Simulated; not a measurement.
# Cd4Te3Se: the cell at several levels of theory, part 2 of 2

Plane waves.

**3. Relaxation with r2SCAN**

Start: the result of step 2.

Input file input.yaml:

```yaml
crystal:
  lattice:
    - [2.3046209418, 1.3305735211, 15.029658547]
    - [-2.3046209418, 1.3305735211, 15.029658547]
    - [0.0, -2.6611470423, 15.029658547]
  atoms:
    - { symbol: Cd, position: [0.9964829213, 0.9964829213, 0.9964829213] }
    - { symbol: Cd, position: [0.253587152, 0.253587152, 0.253587152] }
    - { symbol: Cd, position: [0.5010919828, 0.5010919828, 0.5010919828] }
    - { symbol: Cd, position: [0.7487600261, 0.7487600261, 0.7487600261] }
    - { symbol: Te, position: [0.1899973395, 0.1899973395, 0.1899973395] }
    - { symbol: Te, position: [0.437720649, 0.437720649, 0.437720649] }
    - { symbol: Te, position: [0.6854216115, 0.6854216115, 0.6854216115] }
    - { symbol: Se, position: [0.9369383178, 0.9369383178, 0.9369383178] }
kpoints:
  mp_grid: { grid: [6, 6, 6] }
hamiltonian:
  xc: r2scan
scf:
  occupations: { method: fermi_dirac, width: 0.02 }
relax:
  f_tol: 0.005
  cell: {}
```

Started as:

```bash
$ dft run input.yaml --threads 4 --pin off --max-ram 5529MiB --backend cpu --events-out ev --progress --plain --runs-dir out
```

What it wrote:

```text
Warning: RAYON_NUM_THREADS=4 ignored (pool sized by the plan → 4); use --threads N
basis.fft_grid_basis auto: the FFT boxes are laid along the combinations [[1, 0, -1], [0, 1, -1], [0, 0, 1]] of the cell's own vectors, 4.609, 4.609 and 15.263 Å long. The dense box has 36×36×120 points. Along the cell's own vectors, as sized, it would have 120×120×120, 11.11 times as many. Of the 6 symmetry operations that the crystal satisfies within crystal.symmetry.tolerance (time reversal apart; of a slab, those that keep its plane) the dense box along the cell's own vectors carries 6, and the one as laid loses 4 of those. basis.fft_grid_basis: typed keeps the cell's own vectors: state it where this run's energies or levels are differenced outside the engine with another run's, or held beside a run that keeps those vectors.
Engine: dft, aarch64-unknown-linux-gnu
Pseudopotentials: kind: paw
Pseudopotential: Cd, paw, valence charge 20, recommended cutoff 500 eV (meta_gga), Cd.paw
Pseudopotential: Te, paw, valence charge 16, recommended cutoff 500 eV (meta_gga), Te.paw
Pseudopotential: Se, paw, valence charge 16, recommended cutoff 500 eV (meta_gga), Se.paw
Functional definition: r2SCAN
  parameter k0 = 0.174
  parameter k1 = 0.065
  parameter a1 = 4.9479
  exchange = r2scan_x(k0 = k0, k1 = k1, a1 = a1)
  correlation = r2scan_c
Crystal: 8 atoms, lattice volume = 276.528 Å³
Basis set: ecut = 500 eV, 7111 PW (Γ), FFT grids on a1−a3, a2−a3, a3, exchange–correlation on 144×144×480 points (64 copies of the dense FFT grid, shifted against one another)
Bands: 87, of which v1, the nominal top of the filled ones, is band 72 counted from 1 (71 counted from 0)
Symmetry: 6 space group operations
Space group: R3m (ITA 160), of the structure as read, at distance tolerance 6.5e-5 Å
k-points: 32 of 216 (time reversal used)
Non-local potential: Cd, projectors of the file, l = 0: 3, l = 1: 2, l = 2: 2, l = 3: 1
Non-local potential: Te, projectors of the file, l = 0: 2, l = 1: 2, l = 2: 2, l = 3: 2
Non-local potential: Se, projectors of the file, l = 0: 2, l = 1: 2, l = 2: 3, l = 3: 1
PAW form: soft (Blöchl's): semilocal exchange-correlation on the pseudo side does not see the compensation charge
PAW frozen core: Cd, regenerated for the run's functional (the file was generated under x = pbe(κ = 0.804, μ = 0.2195149727645171), c = pbe(β = 0.06672455060314922))
PAW frozen core: Te, regenerated for the run's functional (the file was generated under x = pbe(κ = 0.804, μ = 0.2195149727645171), c = pbe(β = 0.06672455060314922))
PAW frozen core: Se, regenerated for the run's functional (the file was generated under x = pbe(κ = 0.804, μ = 0.2195149727645171), c = pbe(β = 0.06672455060314922))
PAW one-centre angular grid: Cd, 590 points (default); XC on 160 Gauss nodes
PAW one-centre angular grid: Te, 590 points (default); XC on 160 Gauss nodes
PAW one-centre angular grid: Se, 590 points (default); XC on 160 Gauss nodes
Initial density: superposition of atomic densities (neutral atoms: chi_scale 0, normalization atom), corrected by the library's trained network
Initial wavefunctions: pseudopotential atomic-orbital guess
Functional: x = r2scan, c = r2scan; τ floored in thin density (d = 2e-4 eV/Å³)
SCF iter   1: F=—  HF=-59540.085102 eV  |F-HF|=—  |Δ(HF+E_count)|=         —  Δρ=4.57e-3  dr2=3.82e-2  dr2_τ=4.61e-2  ethr=1.77e-3  ⟨swp⟩=6.7  Hψ=10583  notcnv=0  defer=53
preconditioner: auto → Resta (q_TF=auto, 2.447 Å⁻¹)  ε∞=3.6  [insulator: Δε(μ)=0.719 eV  Ē_g=11.819 eV  σ=0.020 eV  W_gap=1.00  n_scr=64 (ndim 8)  ℏωp=18.9 eV  f_vac=0.210  D(μ)=0.00/eV (n_scr^D=0)  ε∞_Penn≈3.6]
SCF iter   2: F=—  HF=-59540.106040 eV  |F-HF|=—  |Δ(HF+E_count)|=   2.09e-2  Δρ=2.49e-3  dr2=8.90e-3  dr2_τ=1.64e-3  ethr=2.65e-5  ⟨swp⟩=3.0  Hψ=5307  notcnv=0  defer=300
SCF iter   3: F=—  HF=-59540.110100 eV  |F-HF|=—  |Δ(HF+E_count)|=   4.06e-3  Δρ=7.31e-4  dr2=1.45e-3  dr2_τ=7.37e-5  ethr=6.18e-6  ⟨swp⟩=2.0  Hψ=3048  notcnv=0  defer=172
automatic band count: iteration 3 solves 83 bands in place of 87: the levels show a gap, and the empty bands left out lie too high to hold charge; the band table lists the bands solved (type scf.n_extra_bands for more)
SCF iter   4: F=—  HF=-59540.110657 eV  |F-HF|=—  |Δ(HF+E_count)|=   5.57e-4  Δρ=1.68e-4  dr2=1.32e-4  dr2_τ=5.25e-6  ethr=1.01e-6  ⟨swp⟩=2.0  Hψ=4338  notcnv=0  defer=172
SCF iter   5: F=—  HF=-59540.110709 eV  |F-HF|=—  |Δ(HF+E_count)|=   5.21e-5  Δρ=6.44e-5  dr2=1.96e-5  dr2_τ=4.69e-7  ethr=9.17e-8  ⟨swp⟩=2.0  Hψ=4276  notcnv=0  defer=172
SCF iter   6: F=—  HF=-59540.110682 eV  |F-HF|=—  |Δ(HF+E_count)|=   2.72e-5  Δρ=2.51e-5  dr2=2.25e-6  dr2_τ=7.51e-8  ethr=1.36e-8  ⟨swp⟩=2.0  Hψ=4276  notcnv=0  defer=172
SCF iter   7: F=—  HF=-59540.110683 eV  |F-HF|=—  |Δ(HF+E_count)|=   7.04e-7  Δρ=7.71e-6  dr2=2.62e-7  dr2_τ=7.02e-9  ethr=1.56e-9  ⟨swp⟩=2.0  Hψ=4564  notcnv=0  defer=172
SCF iter   8: F=-59540.110683 eV  HF=-59540.110683 eV  |F-HF|=9.90e-10  |Δ(HF+E_count)|=   1.16e-7  Δρ=2.10e-6  dr2=1.78e-8  dr2_τ=5.07e-10  ethr=6.94e-11  ⟨swp⟩=4.8  Hψ=8586  notcnv=0
SCF 1 converged in 8 iterations: F = -59540.110683 eV  dr2 = 1.78e-8
relax step   1: F+E_penalty+E_count = -59540.11068304 eV  Δ(F+E_penalty+E_count) = +0.000e0 eV  max|allowed force component| = 2.106e-2 eV/Å  Δτ_max = 0.0000 Å  P = -1.135 GPa  Ω = 276.528 Å³  (8 SCF iters, dr2 threshold 1.00e-7 eV, accepted)
Crystal: 8 atoms, lattice volume = 263.594 Å³
Basis set: ecut = 500 eV, 6695 PW (Γ), FFT grids on a1−a3, a2−a3, a3, exchange–correlation on 144×144×480 points (64 copies of the dense FFT grid, shifted against one another)
Initial density: handed on by an earlier stage of this run
Initial wavefunctions: those handed on with the density
iter 1 solved again at ethr=3.01e-5 eV; its pass at ethr=3.10e-3 eV (dr2=4.34e-2 eV) is discarded
SCF iter   1: F=—  HF=-59539.806246 eV  |F-HF|=—  |Δ(HF+E_count)|=         —  Δρ=2.33e-3  dr2=4.42e-2  dr2_τ=2.50e-1  ethr=3.01e-5  ⟨swp⟩=3.2  Hψ=11941  notcnv=0  defer=1
automatic band count: iteration 1 solves 83 bands in place of 87: the levels show a gap, and the empty bands left out lie too high to hold charge; the band table lists the bands solved (type scf.n_extra_bands for more)
preconditioner: auto → Resta (q_TF=auto, 2.467 Å⁻¹)  ε∞=3.9  [insulator: Δε(μ)=0.809 eV  Ē_g=11.308 eV  σ=0.020 eV  W_gap=1.00  n_scr=64 (ndim 8)  ℏωp=19.4 eV  f_vac=0.189  D(μ)=0.00/eV (n_scr^D=0)  ε∞_Penn≈3.9]
SCF iter   2: F=—  HF=-59540.128347 eV  |F-HF|=—  |Δ(HF+E_count)|=   3.22e-1  Δρ=9.17e-4  dr2=3.93e-3  dr2_τ=3.51e-4  ethr=3.01e-5  ⟨swp⟩=4.5  Hψ=5816  notcnv=0
SCF iter   3: F=—  HF=-59540.127963 eV  |F-HF|=—  |Δ(HF+E_count)|=   3.84e-4  Δρ=5.25e-4  dr2=1.26e-3  dr2_τ=3.64e-5  ethr=2.73e-6  ⟨swp⟩=2.0  Hψ=4755  notcnv=0  defer=2
SCF iter   4: F=—  HF=-59540.127931 eV  |F-HF|=—  |Δ(HF+E_count)|=   3.18e-5  Δρ=1.76e-4  dr2=1.48e-4  dr2_τ=4.04e-6  ethr=8.74e-7  ⟨swp⟩=2.1  Hψ=3805  notcnv=0  defer=2
SCF iter   5: F=—  HF=-59540.127890 eV  |F-HF|=—  |Δ(HF+E_count)|=   4.10e-5  Δρ=5.06e-5  dr2=1.02e-5  dr2_τ=2.81e-7  ethr=1.03e-7  ⟨swp⟩=2.0  Hψ=4437  notcnv=0  defer=2
SCF iter   6: F=—  HF=-59540.127896 eV  |F-HF|=—  |Δ(HF+E_count)|=   5.56e-6  Δρ=2.30e-5  dr2=1.55e-6  dr2_τ=3.63e-8  ethr=7.10e-9  ⟨swp⟩=2.0  Hψ=4437  notcnv=0  defer=2
SCF iter   7: F=-59540.127896 eV  HF=-59540.127896 eV  |F-HF|=3.26e-8  |Δ(HF+E_count)|=   1.16e-7  Δρ=7.38e-6  dr2=1.96e-7  dr2_τ=8.82e-9  ethr=5.56e-10  ⟨swp⟩=4.2  Hψ=8561  notcnv=0
SCF 2 converged in 7 iterations: F = -59540.127896 eV  dr2 = 1.96e-7
relax step   2: F+E_penalty+E_count = -59540.12789608 eV  Δ(F+E_penalty+E_count) = -1.721e-2 eV  max|allowed force component| = 4.049e-2 eV/Å  Δτ_max = 0.0103 Å  P = +0.870 GPa  Ω = 263.594 Å³  energy of the carried Pulay correction = +2.929e-3 eV  (7 SCF iters, dr2 threshold 8.00e-7 eV, accepted)
Crystal: 8 atoms, lattice volume = 269.042 Å³
Basis set: ecut = 500 eV, 6781 PW (Γ), FFT grids on a1−a3, a2−a3, a3, exchange–correlation on 144×144×480 points (64 copies of the dense FFT grid, shifted against one another)
iter 1 solved again at ethr=4.96e-6 eV; its pass at ethr=3.10e-3 eV (dr2=7.14e-3 eV) is discarded
SCF iter   1: F=—  HF=-59540.085456 eV  |F-HF|=—  |Δ(HF+E_count)|=         —  Δρ=1.08e-3  dr2=7.37e-3  dr2_τ=4.83e-2  ethr=4.96e-6  ⟨swp⟩=3.5  Hψ=11829  notcnv=0
automatic band count: iteration 1 solves 83 bands in place of 87: the levels show a gap, and the empty bands left out lie too high to hold charge; the band table lists the bands solved (type scf.n_extra_bands for more)
preconditioner: auto → Resta (q_TF=auto, 2.458 Å⁻¹)  ε∞=3.9  [insulator: Δε(μ)=0.791 eV  Ē_g=11.205 eV  σ=0.020 eV  W_gap=1.00  n_scr=64 (ndim 8)  ℏωp=19.2 eV  f_vac=0.201  D(μ)=0.00/eV (n_scr^D=0)  ε∞_Penn≈3.9]
SCF iter   2: F=—  HF=-59540.140766 eV  |F-HF|=—  |Δ(HF+E_count)|=   5.53e-2  Δρ=4.29e-4  dr2=8.14e-4  dr2_τ=6.18e-5  ethr=4.96e-6  ⟨swp⟩=3.6  Hψ=5677  notcnv=0  defer=1
SCF iter   3: F=—  HF=-59540.140641 eV  |F-HF|=—  |Δ(HF+E_count)|=   1.25e-4  Δρ=2.15e-4  dr2=2.20e-4  dr2_τ=6.98e-6  ethr=5.65e-7  ⟨swp⟩=2.6  Hψ=4484  notcnv=0
SCF iter   4: F=—  HF=-59540.140579 eV  |F-HF|=—  |Δ(HF+E_count)|=   6.13e-5  Δρ=7.50e-5  dr2=2.87e-5  dr2_τ=6.04e-7  ethr=1.53e-7  ⟨swp⟩=2.0  Hψ=3568  notcnv=0  defer=1
SCF iter   5: F=—  HF=-59540.140580 eV  |F-HF|=—  |Δ(HF+E_count)|=   9.81e-7  Δρ=2.06e-5  dr2=1.84e-6  dr2_τ=5.48e-8  ethr=1.99e-8  ⟨swp⟩=2.0  Hψ=4445  notcnv=0  defer=1
SCF iter   6: F=-59540.140581 eV  HF=-59540.140581 eV  |F-HF|=8.63e-8  |Δ(HF+E_count)|=   9.03e-7  Δρ=1.01e-5  dr2=3.27e-7  dr2_τ=7.85e-9  ethr=5.56e-10  ⟨swp⟩=5.0  Hψ=8831  notcnv=0
SCF 3 converged in 6 iterations: F = -59540.140581 eV  dr2 = 3.27e-7
relax step   3: F+E_penalty+E_count = -59540.14058123 eV  Δ(F+E_penalty+E_count) = -1.269e-2 eV  max|allowed force component| = 5.524e-3 eV/Å  Δτ_max = 0.0041 Å  P = -0.043 GPa  Ω = 269.042 Å³  energy of the carried Pulay correction = +1.678e-3 eV  (6 SCF iters, dr2 threshold 8.00e-7 eV, accepted)
Crystal: 8 atoms, lattice volume = 268.788 Å³
iter 1 solved again at ethr=2.02e-8 eV; its pass at ethr=3.10e-3 eV (dr2=2.91e-5 eV) is discarded
SCF iter   1: F=—  HF=-59540.140425 eV  |F-HF|=—  |Δ(HF+E_count)|=         —  Δρ=8.97e-5  dr2=2.97e-5  dr2_τ=4.83e-4  ethr=2.02e-8  ⟨swp⟩=2.7  Hψ=10382  notcnv=0  defer=1
automatic band count: iteration 1 solves 83 bands in place of 87: the levels show a gap, and the empty bands left out lie too high to hold charge; the band table lists the bands solved (type scf.n_extra_bands for more)
preconditioner: auto → Resta (q_TF=auto, 2.459 Å⁻¹)  ε∞=3.9  [insulator: Δε(μ)=0.793 eV  Ē_g=11.217 eV  σ=0.020 eV  W_gap=1.00  n_scr=64 (ndim 8)  ℏωp=19.2 eV  f_vac=0.199  D(μ)=0.00/eV (n_scr^D=0)  ε∞_Penn≈3.9]
SCF iter   2: F=—  HF=-59540.140727 eV  |F-HF|=—  |Δ(HF+E_count)|=   3.02e-4  Δρ=4.19e-5  dr2=4.50e-6  dr2_τ=4.01e-7  ethr=2.02e-8  ⟨swp⟩=2.9  Hψ=5009  notcnv=0
SCF iter   3: F=—  HF=-59540.140678 eV  |F-HF|=—  |Δ(HF+E_count)|=   4.93e-5  Δρ=2.13e-5  dr2=1.02e-6  dr2_τ=8.04e-8  ethr=3.13e-9  ⟨swp⟩=2.1  Hψ=3661  notcnv=0
SCF iter   4: F=—  HF=-59540.140679 eV  |F-HF|=—  |Δ(HF+E_count)|=   3.13e-7  Δρ=6.89e-6  dr2=1.44e-7  dr2_τ=4.80e-9  ethr=7.07e-10  ⟨swp⟩=2.0  Hψ=4955  notcnv=0
SCF iter   5: F=—  HF=-59540.140679 eV  |F-HF|=—  |Δ(HF+E_count)|=   2.28e-8  Δρ=1.92e-6  dr2=1.39e-8  dr2_τ=2.25e-10  ethr=1.00e-10  ⟨swp⟩=2.0  Hψ=3682  notcnv=0
SCF iter   6: F=-59540.140679 eV  HF=-59540.140679 eV  |F-HF|=2.11e-10  |Δ(HF+E_count)|=   3.49e-9  Δρ=5.68e-7  dr2=8.21e-10  dr2_τ=2.30e-11  ethr=1.32e-12  ⟨swp⟩=3.0  Hψ=10778  notcnv=0
SCF 4 converged in 6 iterations: F = -59540.140679 eV  dr2 = 8.21e-10
relax step   4: F+E_penalty+E_count = -59540.14067855 eV  Δ(F+E_penalty+E_count) = -9.732e-5 eV  max|allowed force component| = 2.335e-3 eV/Å  Δτ_max = 0.0014 Å  P = -0.002 GPa  Ω = 268.788 Å³  energy of the carried Pulay correction = +1.736e-3 eV  (6 SCF iters, dr2 threshold 1.91e-9 eV, accepted)
Initial wavefunctions: pseudopotential atomic-orbital guess (no wavefunctions were taken with the density)
iter 1 solved again at ethr=1.24e-7 eV; its pass at ethr=3.10e-3 eV (dr2=1.78e-4 eV) is discarded
SCF iter   1: F=—  HF=-59540.139129 eV  |F-HF|=—  |Δ(HF+E_count)|=         —  Δρ=4.05e-5  dr2=5.54e-7  dr2_τ=7.16e-6  ethr=1.24e-7  ⟨swp⟩=4.1  Hψ=18659  notcnv=0
preconditioner: auto → Resta (q_TF=auto, 2.459 Å⁻¹)  ε∞=3.6  [insulator: Δε(μ)=0.793 eV  Ē_g=11.893 eV  σ=0.020 eV  W_gap=1.00  n_scr=64 (ndim 8)  ℏωp=19.2 eV  f_vac=0.199  D(μ)=0.00/eV (n_scr^D=0)  ε∞_Penn≈3.6]
SCF iter   2: F=—  HF=-59540.139065 eV  |F-HF|=—  |Δ(HF+E_count)|=   6.47e-5  Δρ=2.07e-5  dr2=1.45e-7  dr2_τ=1.48e-7  ethr=3.84e-10  ⟨swp⟩=2.6  Hψ=5239  notcnv=0
SCF iter   3: F=—  HF=-59540.139065 eV  |F-HF|=—  |Δ(HF+E_count)|=   3.21e-7  Δρ=2.23e-6  dr2=4.01e-9  dr2_τ=2.48e-9  ethr=1.01e-10  ⟨swp⟩=2.0  Hψ=4960  notcnv=0
SCF iter   4: F=—  HF=-59540.139065 eV  |F-HF|=—  |Δ(HF+E_count)|=   3.22e-9  Δρ=4.51e-7  dr2=2.11e-10  dr2_τ=6.69e-11  ethr=2.78e-12  ⟨swp⟩=2.0  Hψ=4960  notcnv=0
SCF iter   5: F=-59540.139065 eV  HF=-59540.139065 eV  |F-HF|=1.46e-11  |Δ(HF+E_count)|=  3.35e-10  Δρ=9.78e-8  dr2=2.27e-11  dr2_τ=1.98e-12  ethr=1.00e-12  ⟨swp⟩=4.0  Hψ=8673  notcnv=0
SCF 5 converged in 5 iterations: F = -59540.139065 eV  dr2 = 2.27e-11
relax step   5: F+E_penalty+E_count = -59540.13906491 eV  Δ(F+E_penalty+E_count) = +1.614e-3 eV  max|allowed force component| = 2.340e-3 eV/Å  Δτ_max = 0.0000 Å  P = -0.007 GPa  Ω = 268.788 Å³  stress off target by 8.88e-3 GPa  SCF on the basis re-selected at this cell (its energy is not comparable with the rows above)  (5 SCF iters)
basis re-selected at this cell: Δ(F+E_penalty+E_count) = +1.614e-3 eV, ΔP = -0.006 GPa vs the last step (what re-selecting the basis moved, of the pressure what is left beyond the Pulay correction that the steps carried, after the strain that the cell walked since its last selection, with what the two solves' SCF thresholds leave and, on support functions, any second-order correction that the steps lacked; it is no measure of the basis error at this ecutwfc). This SCF's stress stands 8.88e-3 GPa from its target on what of the cell is left free (relax.cell.stress_tol is 5.00e-2 GPa) and its largest allowed force component is 2.34e-3 eV/Å (relax.f_tol is 5.00e-3 eV/Å): within both
SCF converged after 5 iterations
Free energy (F): -59540.139065 eV
Harris-Foulkes:  -59540.139065 eV  (|F-HF|=1.46e-11)
Internal energy: -59540.139065 eV  (E = F + TS)
E sigma→0 (E₀):  -59540.139065 eV
Fermi energy:    7.294210 eV
--- Per-component energies (eV) ---
  E_band       = -3464.010959
  E_kinetic    = 2679.639790
  E_local      = -23081.436435  (includes V_loc(G=0)·N_el)
  E_nonlocal   = -1387.446271
  E_hartree    = 11434.408601
  E_xc         = -1116.055087
  E_vxc        = -1423.163866  (∫ρ·V_xc dr)
  E_paw        = -32410.653439  (= ΣΔE_a)
  E_vpaw       = -3215.615596  (= ΣTr[D̂ρ^β])
  E_aug_tail   = -0.000298  (compensation charges beyond the density's cutoff)
  E_vtau       = 95.195039  (kinetic-family band-sum trace: ∫τ·v_τ [+ j·A + Jᵃ·Aᵃ] dr)
  E_ewald      = -15655.426640
  E_core_change = -3.169287  (= ΣΔE_core)
  E_smearing   = -0.000000  (= −TS)
  E_closure    = 0.000000  (closes the sum)
  Σ components = -59540.139065   (vs F -59540.139065, Δ=0.00e0)
--- Forces (eV/Å), atoms counted from 1 ---
  atom   1  Cd     0.00000000     0.00000000    -0.00076225
  atom   2  Cd     0.00000000    -0.00000000     0.00031732
  atom   3  Cd     0.00000000     0.00000000    -0.00038390
  atom   4  Cd     0.00000000     0.00000000    -0.00053322
  atom   5  Te     0.00000000    -0.00000000     0.00234052
  atom   6  Te     0.00000000    -0.00000000     0.00036483
  atom   7  Te     0.00000000     0.00000000    -0.00017694
  atom   8  Se     0.00000000     0.00000000    -0.00116488
  max |Σ_I F_I| component: 1.46e-6 eV/Å
--- Stress (GPa, compression-positive) ---
       -0.006635       0.000000       0.000000
        0.000000      -0.006635       0.000000
        0.000000       0.000000      -0.008878
  P = ⅓ Tr σ = -0.0074 GPa (-0.074 kbar)
--- Relaxed structure (4 steps of the walk, 4 accepted, 1 SCFs on fresh bases) ---
  F+E_penalty+E_count = -59540.13906491 eV   max|allowed force component| = 2.340e-3 eV/Å   (the final SCF, on the basis selected at the relaxed cell)
  cell:  # Å, volume = 268.7878 Å³
    - [2.2824717703491513, 1.317785691012289, 14.893888475019612]
    - [-2.2824717703491513, 1.317785691012289, 14.893888475019612]
    - [1.5304799131216267e-33, -2.635571382074125, 14.893888475015228]
  atoms:
    - { symbol: Cd, position: [0.9963352554298297, 0.9963352554298297, 0.9963352554298297] }
    - { symbol: Cd, position: [0.25374941875839946, 0.25374941875839946, 0.2537494187583994] }
    - { symbol: Cd, position: [0.5011331988504626, 0.5011331988504626, 0.5011331988504626] }
    - { symbol: Cd, position: [0.7486951653480152, 0.7486951653480152, 0.7486951653480152] }
    - { symbol: Te, position: [0.1901471331697882, 0.1901471331697882, 0.1901471331697882] }
    - { symbol: Te, position: [0.4377654785957734, 0.4377654785957734, 0.4377654785957734] }
    - { symbol: Te, position: [0.6853343806399491, 0.6853343806399491, 0.6853343806399491] }
    - { symbol: Se, position: [0.9368399692077823, 0.9368399692077823, 0.9368399692077823] }
```

It took 2.3 min on 4 threads of Arm Neoverse V2, shared host; peak memory 1.7 GiB.

The path of the relaxation:

```csv
step,energy change (meV/atom),largest force (eV/Å),pressure (GPa),volume (Å³/atom)
1,0.0,0.0211,-1.13,34.566
2,-2.2,0.0405,0.87,32.949
3,-3.7,0.0055,-0.04,33.630
4,-3.7,0.0023,0.00,33.598
5,-3.5,0.0023,-0.01,33.598
```

Step 5 solves the same cell on a plane-wave basis chosen anew, so the energy can jump there without a move.

The table lists every geometry solved, with passes on a fresh basis, whose energies don't compare exactly with the rows above.

|  | before | after | change |
| --- | --- | --- | --- |
| a (Å) | 4.609 | 4.565 | -0.96 % |
| c (Å) | 45.089 | 44.682 | -0.90 % |
| volume (Å³/atom) | 34.566 | 33.598 | -2.80 % |
| shortest distance (Å) | 2.685 | 2.658 | -0.99 % |
| space group | R3m | R3m | same |

**4. The cells side by side**

The summary covers parts 1 to 2.

```
 level  a (Å)   c (Å)  volume (Å³/atom)  space group  SCF geometries
   PBE  4.609  45.089            34.566          R3m               4
r2SCAN  4.565  44.682            33.598          R3m               5
```

**Reading.** The first relaxation changed the volume by -0.7 % from the start. r2SCAN gives the smallest cell and PBE the largest; they differ by 2.9 % in volume, a mean of 1.0 % in length.
